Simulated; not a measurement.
**Molecular dynamics of ZrTaC$_{2}$**

Input:

```yaml
accuracy: low
crystal:
  lattice:
    - [-3.232552, -1.866315, 5.306472]
    - [3.232552, -1.866315, 5.306472]
    - [0.0, 3.732629, 5.306472]
  atoms:
    - { symbol: Zr, position: [0.04726213, 0.03171634, -0.01069929] }
    - { symbol: Ta, position: [0.54657563, 0.52148297, 0.43826979] }
    - { symbol: C, position: [0.76409857, 0.77558976, 0.71531919] }
    - { symbol: C, position: [0.23046357, 0.27021995, 0.235268] }
    - { symbol: Zr, position: [0.53290907, 0.52106624, -0.05395456] }
    - { symbol: Ta, position: [-0.00857415, 0.01740763, 0.52924165] }
    - { symbol: C, position: [0.26137348, 0.29783917, 0.74533017] }
    - { symbol: C, position: [0.74693341, 0.76618092, 0.26203079] }
    - { symbol: Zr, position: [0.47778839, 0.06542624, 0.52393916] }
    - { symbol: Ta, position: [0.02890291, 0.51936091, -0.03162385] }
    - { symbol: C, position: [0.24507805, 0.7847891, 0.21261916] }
    - { symbol: C, position: [0.80092769, 0.24163817, 0.73969488] }
    - { symbol: Zr, position: [0.01188993, 0.55176577, 0.43750207] }
    - { symbol: Ta, position: [0.53180711, 0.02837608, -0.00934208] }
    - { symbol: C, position: [0.78357166, 0.31116062, 0.21353405] }
    - { symbol: C, position: [0.2538628, 0.74213369, 0.7653062] }
basis:
  ecutwfc: 420.0
kpoints:
  mp_grid: { grid: [2, 2, 2] }
hamiltonian:
  xc: pbe
scf:
  occupations: { method: fermi_dirac, width: 0.3 }
  lower_state_search: "off"
md:
  timestep: 1.12
  n_steps: 129
  ensemble: nvt_langevin
  temperature: 2800.0
  initial_velocities: maxwell_boltzmann
  seed: 431675
  friction: 0.02
  temperature_schedule:
    - { n_steps: 97, end_temperature: 300.0 }
    - { n_steps: 32, end_temperature: 300.0 }
```

Launched with:

```bash
$ dft run input.yaml --threads 1 --pin off --max-ram 3072MiB --backend cpu --events-out ev --progress --plain --runs-dir out
```

It goes on from the last frame of an earlier run, with new velocities.

Output, in part (step lines):

```
md step     0: t =     0.00 fs  T =  2625.0 K (target 2800.0 K)  F+E_penalty+E_count = -58479.10894997 eV  E_kin = 5.428920 eV  (8 SCF iters)
md step     1: t =     1.12 fs  T =  2577.6 K (target 2787.1 K)  F+E_penalty+E_count = -58479.36081806 eV  E_kin = 5.330973 eV  (8 SCF iters)
md step     2: t =     2.24 fs  T =  2480.9 K (target 2761.3 K)  F+E_penalty+E_count = -58479.60796968 eV  E_kin = 5.130911 eV  (8 SCF iters)
md step     3: t =     3.36 fs  T =  2573.9 K (target 2735.6 K)  F+E_penalty+E_count = -58479.82835826 eV  E_kin = 5.323280 eV  (8 SCF iters)
md step     4: t =     4.48 fs  T =  2990.1 K (target 2709.8 K)  F+E_penalty+E_count = -58479.99572799 eV  E_kin = 6.184094 eV  (8 SCF iters)
md step     5: t =     5.60 fs  T =  2818.6 K (target 2684.0 K)  F+E_penalty+E_count = -58480.08430942 eV  E_kin = 5.829391 eV  (6 SCF iters)
md step     6: t =     6.72 fs  T =  2697.3 K (target 2658.2 K)  F+E_penalty+E_count = -58480.12415279 eV  E_kin = 5.578446 eV  (6 SCF iters)
md step     7: t =     7.84 fs  T =  2966.4 K (target 2632.5 K)  F+E_penalty+E_count = -58480.11312724 eV  E_kin = 6.135042 eV  (6 SCF iters)
[... lines left out ...]
md step   128: t =   143.36 fs  T =   768.6 K (target 300.0 K)  F+E_penalty+E_count = -58482.91632781 eV  E_kin = 1.589671 eV  (5 SCF iters)
md step   129: t =   144.48 fs  T =   743.1 K (target 300.0 K)  F+E_penalty+E_count = -58482.95376879 eV  E_kin = 1.536831 eV  (7 SCF iters)
```

The steps, from the saved trajectory:

```json
{"time (fs)": "0.0", "T (K)": "2625", "potential energy less start (eV)": "0.000"}
{"time (fs)": "4.5", "T (K)": "2990", "potential energy less start (eV)": "-0.887"}
{"time (fs)": "9.0", "T (K)": "2989", "potential energy less start (eV)": "-0.924"}
{"time (fs)": "13.4", "T (K)": "2609", "potential energy less start (eV)": "-0.122"}
{"time (fs)": "17.9", "T (K)": "2073", "potential energy less start (eV)": "0.569"}
{"time (fs)": "22.4", "T (K)": "1937", "potential energy less start (eV)": "0.267"}
{"time (fs)": "26.9", "T (K)": "2683", "potential energy less start (eV)": "-0.851"}
{"time (fs)": "31.4", "T (K)": "2422", "potential energy less start (eV)": "-1.345"}
{"time (fs)": "35.8", "T (K)": "2011", "potential energy less start (eV)": "-0.819"}
{"time (fs)": "40.3", "T (K)": "1889", "potential energy less start (eV)": "-0.252"}
{"time (fs)": "44.8", "T (K)": "2104", "potential energy less start (eV)": "-0.543"}
{"time (fs)": "49.3", "T (K)": "2326", "potential energy less start (eV)": "-1.443"}
{"time (fs)": "53.8", "T (K)": "2202", "potential energy less start (eV)": "-2.288"}
{"time (fs)": "58.2", "T (K)": "2096", "potential energy less start (eV)": "-2.453"}
{"time (fs)": "62.7", "T (K)": "2268", "potential energy less start (eV)": "-2.345"}
{"time (fs)": "67.2", "T (K)": "1628", "potential energy less start (eV)": "-2.159"}
{"time (fs)": "71.7", "T (K)": "1489", "potential energy less start (eV)": "-2.061"}
{"time (fs)": "76.2", "T (K)": "1746", "potential energy less start (eV)": "-2.233"}
{"time (fs)": "80.6", "T (K)": "1917", "potential energy less start (eV)": "-2.793"}
{"time (fs)": "85.1", "T (K)": "1953", "potential energy less start (eV)": "-3.120"}
{"time (fs)": "89.6", "T (K)": "1645", "potential energy less start (eV)": "-3.147"}
{"time (fs)": "94.1", "T (K)": "1555", "potential energy less start (eV)": "-3.150"}
{"time (fs)": "98.6", "T (K)": "1423", "potential energy less start (eV)": "-3.139"}
{"time (fs)": "103.0", "T (K)": "1258", "potential energy less start (eV)": "-3.170"}
{"time (fs)": "107.5", "T (K)": "1092", "potential energy less start (eV)": "-3.250"}
{"time (fs)": "112.0", "T (K)": "936", "potential energy less start (eV)": "-3.314"}
{"time (fs)": "116.5", "T (K)": "969", "potential energy less start (eV)": "-3.402"}
{"time (fs)": "121.0", "T (K)": "964", "potential energy less start (eV)": "-3.572"}
{"time (fs)": "125.4", "T (K)": "894", "potential energy less start (eV)": "-3.689"}
{"time (fs)": "129.9", "T (K)": "850", "potential energy less start (eV)": "-3.712"}
{"time (fs)": "134.4", "T (K)": "833", "potential energy less start (eV)": "-3.666"}
{"time (fs)": "138.9", "T (K)": "756", "potential energy less start (eV)": "-3.670"}
{"time (fs)": "143.4", "T (K)": "769", "potential energy less start (eV)": "-3.807"}
```

The run went to its last step. The schedule's set-point averaged 509 K over the second half and the system 1227 K, so it lags behind the ramp. A run of 0.14 ps of so small a system gives no equilibrium averages. Limits of this set-up: coarse k mesh, low accuracy level.

Mean squared displacements from the first frame to the last, about the centre of mass: Zr 0.10 Å², Ta 0.06 Å², C 0.05 Å².

Last frame:

```xyz
16
Lattice="-3.2326 -1.8663 5.3065 3.2326 -1.8663 5.3065 0.0000 3.7326 5.3065" Properties=species:S:1:pos:R:3
Zr -0.034 0.141 -0.039
Ta -0.102 -0.041 8.102
C -0.079 0.060 11.973
C -0.026 0.137 4.024
Zr -0.056 -1.734 5.254
Ta -0.066 2.029 2.569
C -0.075 1.905 6.681
C -0.041 -1.777 9.292
Zr -1.673 1.096 5.279
Ta 1.712 -0.958 2.676
C 1.548 -0.753 6.628
C -1.689 1.065 9.158
Zr 1.568 1.157 5.241
Ta -1.556 -0.942 2.546
C -1.727 -0.816 6.655
C 1.548 1.148 9.144
```

Time of the run: 9.4 min on 1 CPU thread of a shared host.
